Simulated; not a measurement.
**C2H7AlSi: inputs that go wrong**

4 inputs were typed for C2H7AlSi. Each is run as it stands; the log then has to tell whether the result can be used.

Program: an electronic-structure code, Gaussian basis. Level of theory: the settings change from run to run. These are calculated values, not measurements.

**1. The geometry**

An earlier PBE0-D4 in a triple-zeta def2 set relaxation fixed the geometry.

SMILES `C=C[SiH2][AlH2]`, 11 atoms, charge 0, spin multiplicity 1.

Atoms are counted from 1 here; the program's logs count them from 0.

Bond lengths: C1–C2 1.331 Å, C1–H5 1.087 Å, C1–H6 1.087 Å, C2–Si3 1.867 Å, C2–H7 1.090 Å, Si3–Al4 2.461 Å, Si3–H8 1.492 Å, Si3–H9 1.497 Å, Al4–H10 1.591 Å, Al4–H11 1.591 Å. Angles: C2–C1–H5 121.8°, C2–C1–H6 122.1°, H5–C1–H6 116.1°, C1–C2–Si3 123.9°, C1–C2–H7 118.0°, Si3–C2–H7 118.1°, C2–Si3–Al4 111.4°, C2–Si3–H8 108.1°, C2–Si3–H9 109.3°, Al4–Si3–H8 112.4°, Al4–Si3–H9 108.3°, H8–Si3–H9 107.3°, Si3–Al4–H10 119.7°, Si3–Al4–H11 121.9°, H10–Al4–H11 118.4°.

Coordinates:

```xyz
11

C    -1.12695    1.84255    0.40925
C    -0.04202    1.08899    0.56986
Si   -0.06205   -0.77787    0.56356
Al    1.21003   -1.68210   -1.33944
H    -2.11536    1.40548    0.29686
H    -1.07822    2.92787    0.38809
H     0.91850    1.59228    0.67578
H    -1.48566   -1.22500    0.55910
H     0.55858   -1.28416    1.82768
H     2.53681   -0.94827   -1.82171
H     0.75176   -2.99685   -2.10833
```

**2. Try 1**

Input file in.yaml:

```yaml
crystal:
  periodic: [false, false, false]
  atoms:
    - {symbol: C, position_ang: [-1.126955, 1.842551, 0.409248]}
    - {symbol: C, position_ang: [-0.042022, 1.088988, 0.569857]}
    - {symbol: Si, position_ang: [-0.062053, -0.777869, 0.563558]}
    - {symbol: Al, position_ang: [1.210031, -1.682104, -1.339436]}
    - {symbol: H, position_ang: [-2.115363, 1.405476, 0.296860]}
    - {symbol: H, position_ang: [-1.078218, 2.927867, 0.388085]}
    - {symbol: H, position_ang: [0.918497, 1.592276, 0.675779]}
    - {symbol: H, position_ang: [-1.485661, -1.225003, 0.559103]}
    - {symbol: H, position_ang: [0.558576, -1.284162, 1.827678]}
    - {symbol: H, position_ang: [2.536808, -0.948270, -1.821706]}
    - {symbol: H, position_ang: [0.751760, -2.996849, -2.108326]}
basis:
  gaussian: {orbitals: ANO-RCC-VTZP, point_charges: [{charge: 0.50, position_ang: [6.009, 0.858, -0.026]}]}
total_charge: 1
magnetization: {spin_polarized: false, initial_magnetization: 1}
hamiltonian: {xc: {name: HF}}
correlation: {method: ccsd, electrons: outside_noble_gas, diis_vectors: 2}
```

Started as:

```
> dft run in.yaml --threads 2 --pin off --events-out ev --progress --plain --max-ram 4352MiB
```

The program printed:

```text
Functional definition: HF
  name "HF"
  cite "Fock, Z. Phys. 61, 126 (1930) doi:10.1007/BF01340294"
  parent pbe
  exchange = exact_x
  correlation = 0
1337 factors; integrals over basis functions are off by at most 1.1e-3 eV
mean field evaluation 1: about -16630.7648 eV, gradient 4.1e1 eV
mean field evaluation 2: about -16630.8655 eV, gradient 4.1e1 eV
mean field evaluation 4: about -16636.3765 eV, gradient 8.6e0 eV
mean field evaluation 8: about -16636.7237 eV, gradient 8.6e-1 eV
mean field evaluation 16: about -16636.7918 eV, gradient 2.6e-2 eV
mean field evaluation 32: about -16636.7556 eV, gradient 8.9e-1 eV
mean field evaluation 64: about -16631.3678 eV, gradient 2.6e1 eV
mean field evaluation 96: about -16636.7918 eV, gradient 1.3e-3 eV
mean field evaluation 128: about -16630.6618 eV, gradient 3.2e1 eV
mean field evaluation 160: about -16634.9757 eV, gradient 3.9e0 eV
mean field -16636.84547270 eV, -611.3927942629 hartree, gradient 7.4e-6 eV, S^2 0.750000; 7 other end points of the search recorded, 0 dependent functions left out
mean field evaluation 192: about -16636.9067 eV, gradient 1.1e0 eV
mean field evaluation 224: about -16636.9314 eV, gradient 8.1e-1 eV
mean field evaluation 256: about -16636.9436 eV, gradient 6.4e-1 eV
determinant -16636.84547270 eV, -611.3927942629 hartree, with singles and doubles -16652.22812004 eV, -611.9580961258 hartree
determinant -16636.79178992 eV, -611.3908214570 hartree, with singles and doubles -16652.41003974 eV, -611.9647815516 hartree
determinant -16636.69947958 eV, -611.3874291145 hartree, with singles and doubles -16652.40654488 eV, -611.9646531177 hartree
```

Wall time 8.7 min (2 threads of Arm Neoverse V1, shared host).

Time ran out.

**3. Try 2**

Input file in.yaml:

```yaml
crystal:
  periodic: [false, false, false]
  atoms:
    - {symbol: C, position_ang: [-1.126955, 1.842551, 0.409248]}
    - {symbol: C, position_ang: [-0.042022, 1.088988, 0.569857]}
    - {symbol: Si, position_ang: [-0.062053, -0.777869, 0.563558]}
    - {symbol: Al, position_ang: [1.210031, -1.682104, -1.339436]}
    - {symbol: H, position_ang: [-2.115363, 1.405476, 0.296860]}
    - {symbol: H, position_ang: [-1.078218, 2.927867, 0.388085]}
    - {symbol: H, position_ang: [0.918497, 1.592276, 0.675779]}
    - {symbol: H, position_ang: [-1.485661, -1.225003, 0.559103]}
    - {symbol: H, position_ang: [0.558576, -1.284162, 1.827678]}
    - {symbol: H, position_ang: [2.536808, -0.948270, -1.821706]}
    - {symbol: H, position_ang: [0.751760, -2.996849, -2.108326]}
basis:
  gaussian: {orbitals: x2c-TZVPPall}
magnetization: {spin_polarized: true, initial_magnetization: 1}
hamiltonian: {xc: {name: LC-wPBE}}
output: {forces: true}
```

The command is unchanged.

The program printed:

```text
Error: a molecule whose nuclei and cores have a total charge of 46 cannot have a net charge of 0 together with 1 unpaired electrons
```

Run time: 0.05 s. Hardware: 2 threads of Arm Neoverse V1, shared host.

What is wrong: The program refused the input. The number of unpaired electrons doesn't fit the electron count. Cure: make charge and initial_magnetization agree: an even electron count takes an even number of unpaired electrons.

**4. Try 3**

Input file in.yaml:

```yaml
crystal:
  periodic: [false, false, false]
  atoms:
    - {symbol: C, position_ang: [-1.126955, 1.842551, 0.409248]}
    - {symbol: C, position_ang: [-0.042022, 1.088988, 0.569857]}
    - {symbol: Si, position_ang: [-0.062053, -0.777869, 0.563558]}
    - {symbol: Al, position_ang: [1.210031, -1.682104, -1.339436]}
    - {symbol: H, position_ang: [-2.115363, 1.405476, 0.296860]}
    - {symbol: H, position_ang: [-1.078218, 2.927867, 0.388085]}
    - {symbol: H, position_ang: [0.918497, 1.592276, 0.675779]}
    - {symbol: H, position_ang: [-1.485661, -1.225003, 0.559103]}
    - {symbol: H, position_ang: [0.558576, -1.284162, 1.827678]}
    - {symbol: H, position_ang: [2.536808, -0.948270, -1.821706]}
    - {symbol: H, position_ang: [0.751760, -2.996849, -2.108326]}
basis:
  gaussian: {orbitals: x2c-TZVPPall}
hamiltonian: {xc: {name: PBE0}, dispersion: rvv10}
```

Launched as before.

The program printed:

```text
Error: inconsistent input (hamiltonian.dispersion, hamiltonian.xc): `dispersion: rvv10` has no transferable b for PBE exchange — Sabatini et al. (2013) fitted b=6.3 to rPW86, and the PBE refits of Peng & Perdew (2017) are task-dependent (b=6.6 S22 / b=10.0 layered). Use `xc: {exchange: rpw86, correlation: pbe}` for the original rVV10 or `xc: r2scan` for the r²SCAN+rVV10 pairing
```

It took 0.05 s on 2 threads of Arm Neoverse V1, shared host.

Diagnosis: The program refused the input. The dispersion term doesn't go with the functional. Fix: leave the dispersion key out, or pick one that has parameters for this functional.

**5. Try 4**

Input file in.yaml:

```yaml
crystal:
  periodic: [false, false, false]
  atoms:
    - {symbol: C, position_ang: [-1.126955, 1.842551, 0.409248]}
    - {symbol: C, position_ang: [-0.042022, 1.088988, 0.569857]}
    - {symbol: Si, position_ang: [-0.062053, -0.777869, 0.563558]}
    - {symbol: Al, position_ang: [1.210031, -1.682104, -1.339436]}
    - {symbol: H, position_ang: [-2.115363, 1.405476, 0.296860]}
    - {symbol: H, position_ang: [-1.078218, 2.927867, 0.388085]}
    - {symbol: H, position_ang: [0.918497, 1.592276, 0.675779]}
    - {symbol: H, position_ang: [-1.485661, -1.225003, 0.559103]}
    - {symbol: H, position_ang: [0.558576, -1.284162, 1.827678]}
    - {symbol: H, position_ang: [2.536808, -0.948270, -1.821706]}
    - {symbol: H, position_ang: [0.751760, -2.996849, -2.108326]}
basis:
  gaussian: {orbitals: aug-pcseg-2, fitting: {mean_field: def2-universal-jkfit}}
magnetization: {spin_polarized: true, initial_magnetization: 4}
hamiltonian: {xc: {name: rPW86-PBE}, dispersion: d4}
output: {forces: true}
```

Same command.

The program printed, shortened:

```text
Functional definition: rPW86-PBE
  name "rPW86-PBE"
  cite "Murray, Lee & Langreth, J. Chem. Theory Comput. 5, 2754 (2009) doi:10.1021/ct900365q"
  cite "Perdew, Burke & Ernzerhof, Phys. Rev. Lett. 77, 3865 (1996) doi:10.1103/PhysRevLett.77.3865"
  parent pbe
[...]
532 factors; integrals over basis functions are off by at most 1.3e0 eV
[...]
mean field -16676.32887223 eV, -612.8437824329 hartree, gradient 1.2e-5 eV, S^2 6.009066; 6 other end points of the search recorded, 0 dependent functions left out
[...]
reference -16676.32909529 eV, -612.8437906300 hartree; 25, 21 occupied and 328, 332 virtual orbitals, 532 factors
Total energy: -16676.57946975 eV, -612.8529917218 hartree
Atom 0 at    -1.126955     1.842551     0.409248 Å, force    -7.517312     4.974935    -1.025650 eV/Å
Atom 1 at    -0.042022     1.088988     0.569857 Å, force     7.721198    -4.832695     0.947248 eV/Å
Atom 2 at    -0.062053    -0.777869     0.563558 Å, force    -0.327233     0.529933     0.636327 eV/Å
Atom 3 at     1.210031    -1.682104    -1.339436 Å, force     0.314126    -0.648293    -1.246087 eV/Å
Atom 4 at    -2.115363     1.405476     0.296860 Å, force    -0.131253     0.151420     0.150002 eV/Å
Atom 5 at    -1.078218     2.927867     0.388085 Å, force    -0.071435     0.001738    -0.257221 eV/Å
Atom 6 at     0.918497     1.592276     0.675779 Å, force     0.097900    -0.227021     0.269159 eV/Å
Atom 7 at    -1.485661    -1.225003     0.559103 Å, force     0.026783    -0.260373    -0.284848 eV/Å
Atom 8 at     0.558576    -1.284162     1.827678 Å, force     0.119726    -0.026469     0.141127 eV/Å
Atom 9 at     2.536808    -0.948270    -1.821706 Å, force     0.091042     0.486612     0.384438 eV/Å
Atom 10 at     0.751760    -2.996849    -2.108326 Å, force    -0.323542    -0.149788     0.285506 eV/Å
Dipole moment:    -0.234185     0.454845     0.440327 e Å
```

Wall time 74 s (2 threads of Arm Neoverse V1, shared host); peak memory 1.1 GiB.

**Diagnosis.** The run converged, but a converged run isn't a right one. The spin is set far too high for this molecule. It asks for 4 unpaired electrons; the ground state has 0. Its energy belongs to an excited spin state, not the ground state. Fix: set initial_magnetization back to that of the ground state.

**6. Summary**

```tsv
try	level	ended	cause	time
1	CCSD/ANO-RCC-VTZP	timeout	the time limit	8.7 min
2	LC-wPBE/x2c-TZVPPall	refused	the number of unpaired electrons doesn't fit the electron count	0.05 s
3	PBE0/x2c-TZVPPall	refused	the dispersion term doesn't go with the functional	0.05 s
4	rPW86-PBE/aug-pcseg-2	converged	the spin is set far too high for this molecule	74 s
```

**Reading.** 1 timeout, 2 refused, 1 converged. A refusal costs next to no computing time. The dangerous case is the input that converges on a wrong geometry, charge, spin, basis or grid: often only a look at the input shows it.
